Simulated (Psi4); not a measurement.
# CBrF3 (bromofluoroform) at wB97X/def2-SVP

Aim: the vertical singlet–triplet gap of CBrF3 (bromofluoroform) at wB97X/def2-SVP, from 2 runs. 

The calculation is run with Psi4 1.11.

2 further runs of the same task are left out: 2 set aside as unsound or not needed.

**The experiment to reproduce.**

From NIST CCCBDB, for the gas: dipole moment 0.64 D.

The results are compared with them further down.

### 1 The structure to begin with

The species is CBrF3 (5 atoms), meant as a singlet with charge 0. As SMILES, `FC(F)(F)Br`. The coordinates come from a PBE0-D4/def2-TZVP relaxation.

Bond lengths: F1–C2 1.321 Å, C2–F3 1.321 Å, C2–F4 1.321 Å, C2–Br5 1.931 Å. Angles: F1–C2–F3 108.8°, F1–C2–F4 108.8°, F1–C2–Br5 110.1°, F3–C2–F4 108.8°, F3–C2–Br5 110.1°, F4–C2–Br5 110.1°.

### 2 Energy and gradient at wB97X/def2-SVP

The input, calc.dat:

```
memory 2200 mb

molecule {
  0 1
  F
  C 1 R2
  F 2 R3 1 A3
  F 2 R4 3 A4 1 D4
  Br 2 R5 4 A5 3 D5

  R2 = 1.320815
  R3 = 1.320811
  A3 = 108.8075
  R4 = 1.320807
  A4 = 108.80662
  D4 = 118.40915
  R5 = 1.930939
  A5 = 110.12658
  D5 = -120.79546
  units angstrom
  symmetry c1
  no_reorient
  no_com
}

set globals {
  puream true
  e_convergence 1e-09
  d_convergence 1e-08
  scf_type pk
  dft_radial_points 99
  dft_spherical_points 590
}

energy_value = gradient("wb97x/def2-SVP")
print_variables()
```

The run is started by

```sh
$ psi4 -i calc.dat -o calc.out -n 1
```

calc.out:

```text
[...]
  Running in c1 symmetry.
[...]
  Nuclear repulsion =  368.321292142667971
[...]
  Multiplicity = 1
[...]
  Nalpha       = 34
  Nbeta        = 34
[...]
    Number of basis functions: 88
[...]
   @RKS iter   1: -2910.78392855083348   -1.28101e+00   1.59435e-02 ADIIS/DIIS
[...]
   @RKS iter  11: -2911.17096068391402   -5.00222e-12   3.32462e-09 DIIS
[...]
    Orbital Energies [Eh]
    ---------------------
    Doubly Occupied:
       1A   -482.593928     2A    -62.505481     3A    -56.339194
       4A    -56.334983     5A    -56.334983     6A    -24.811708
       7A    -24.811633     8A    -24.811632     9A    -10.579801
      10A     -8.813086    11A     -6.651315    12A     -6.636204
      13A     -6.636204    14A     -2.775237    15A     -2.771160
      16A     -2.771160    17A     -2.759349    18A     -2.759349
      19A     -1.469188    20A     -1.369166    21A     -1.369165
      22A     -0.964844    23A     -0.828028    24A     -0.744797
      25A     -0.744796    26A     -0.706659    27A     -0.612657
      28A     -0.612656    29A     -0.575706    30A     -0.575706
      31A     -0.549003    32A     -0.500535    33A     -0.422763
      34A     -0.422762
[...]
  @RKS Final Energy: -2911.17096068391402
   => Energetics <=
    Nuclear Repulsion Energy =            368.3212921426679713
    One-Electron Energy =               -4783.3235711524093858
    Two-Electron Energy =                1602.9173218114713109
    DFT Exchange-Correlation Energy =     -99.0860034856441700
    Empirical Dispersion Energy =           0.0000000000000000
    VV10 Nonlocal Energy =                  0.0000000000000000
    Total Energy =                      -2911.1709606839140179
[...]
 Multipole Moments:
 ------------------------------------------------------------------------------------
     Multipole            Electronic (a.u.)      Nuclear  (a.u.)        Total (a.u.)
 ------------------------------------------------------------------------------------
 L = 1.  Multiply by 2.5417464519 to convert [e a0] to [Debye]
 Dipole X            :          4.4484073           -4.3224700            0.1259373
 Dipole Y            :          2.6514105           -2.5763501            0.0750603
 Dipole Z            :          1.8979334           -1.8441967            0.0537367
 Magnitude           :                                                    0.1561470
[...]
  -Total Gradient:
     Atom            X                  Y                   Z
    ------   -----------------  -----------------  -----------------
       1       -0.000275363657    -0.000160304210     0.000046749333
       2       -0.002669485703    -0.001592093526    -0.001138694499
       3       -0.000272323761    -0.000023222172    -0.000159070671
       4       -0.000137428756    -0.000243199294    -0.000157929907
       5        0.003350646730     0.001999061817     0.001431551879
[...]
```

It took 13 s on 1 thread of Intel Xeon 6975P-C (Granite Rapids), shared host; peak memory 0.92 GiB.

### 3 The triplet: the energy at U-wB97X/def2-SVP

The input, input.in:

```
memory 2.2 GB

molecule {
  0 3
  F
  C 1 r2
  F 2 r3 1 a3
  F 2 r4 3 a4 1 d4
  Br 2 r5 4 a5 3 d5

  r2 = 1.320815
  r3 = 1.320811
  a3 = 108.8075
  r4 = 1.320807
  a4 = 108.80662
  d4 = 118.40915
  r5 = 1.930939
  a5 = 110.12658
  d5 = -120.79546
  symmetry c1
  no_reorient
  no_com
}

set basis def2-SVP
set reference uks
set puream true
set e_convergence 1e-09
set d_convergence 1e-08
set scf_type pk
set dft_radial_points 99
set dft_spherical_points 590
set maxiter 100

result, w = energy("wb97x", return_wfn=True)
oeprop(w, "LOWDIN_CHARGES", "WIBERG_LOWDIN_INDICES", "DIPOLE", title="WB97X")
```

The run is started by

```sh
$ psi4 -i input.in -o input.out -n 1
```

input.out:

```text
[...]
  Running in c1 symmetry.
[...]
  Nuclear repulsion =  368.321292142667971
[...]
  Multiplicity = 3
[...]
  Nalpha       = 35
  Nbeta        = 33
[...]
    Number of basis functions: 88
[...]
   @UKS iter   1: -2910.67165394259473   -1.16874e+00   1.47242e-02 ADIIS/DIIS
[...]
   @UKS iter  54: -2910.94553952499200   -7.51697e-10   2.07148e-09 DIIS
[...]
   @S^2 Observed:                2.004645492E+00
[...]
    Orbital Energies [Eh]
    ---------------------
    Alpha Occupied:
       1A   -482.640659     2A    -62.550302     3A    -56.386263
       4A    -56.380874     5A    -56.378780     6A    -24.780017
       7A    -24.772852     8A    -24.772787     9A    -10.453242
      10A     -8.859554    11A     -6.700068    12A     -6.685222
      13A     -6.678453    14A     -2.823228    15A     -2.820511
      16A     -2.815512    17A     -2.804634    18A     -2.804574
      19A     -1.430468    20A     -1.334923    21A     -1.330656
      22A     -1.004395    23A     -0.804108    24A     -0.709701
      25A     -0.706711    26A     -0.701665    27A     -0.584228
      28A     -0.583035    29A     -0.553760    30A     -0.546378
      31A     -0.517186    32A     -0.514549    33A     -0.502505
      34A     -0.459697    35A     -0.200134
[...]
  @UKS Final Energy: -2910.94553952499200
   => Energetics <=
    Nuclear Repulsion Energy =            368.3212921426679713
    One-Electron Energy =               -4783.0068545975682355
    Two-Electron Energy =                1602.8990879359373594
    DFT Exchange-Correlation Energy =     -99.1590650060287544
    Empirical Dispersion Energy =           0.0000000000000000
    VV10 Nonlocal Energy =                  0.0000000000000000
    Total Energy =                      -2910.9455395249924550
[...]
 Multipole Moments:
 ------------------------------------------------------------------------------------
     Multipole            Electronic (a.u.)      Nuclear  (a.u.)        Total (a.u.)
 ------------------------------------------------------------------------------------
 L = 1.  Multiply by 2.5417464519 to convert [e a0] to [Debye]
 Dipole X            :          4.8610637           -4.3224700            0.5385937
 Dipole Y            :          2.9058695           -2.5763501            0.3295194
 Dipole Z            :          2.0800277           -1.8441967            0.2358310
 Magnitude           :                                                    0.6740048
[...]
```

Run time: 39 s. Hardware: 1 thread of Intel Xeon 6975P-C (Granite Rapids), shared host; peak memory 0.93 GiB.

### 4 What came out

Level: wB97X/def2-SVP.

| quantity | value |
| --- | --- |
| singlet: total energy | -2911.17096 Eh |
| singlet: dipole moment | 0.40 D |
| singlet: HOMO energy | -11.50 eV |
| singlet: LUMO energy | 1.82 eV |
| singlet: HOMO–LUMO gap | 13.32 eV |
| singlet: largest force on an atom | 0.214 eV/Å |
| triplet: total energy | -2910.94554 Eh |
| triplet: dipole moment | 1.71 D |
| triplet: HOMO energy (highest over α and β) | -5.45 eV |
| triplet: LUMO energy (lowest over α and β) | -4.67 eV |
| triplet: ⟨S²⟩ | 2.005 |
| vertical energy of the triplet above the singlet | 6.134 eV |

**Reading.** At this shape the triplet lies 6.13 eV (141 kcal/mol) above the singlet. At wB97X/def2-SVP: Experiment gives 0.64 D for the dipole moment (NIST CCCBDB), so the computed value is 0.24 D (38 %) too low.
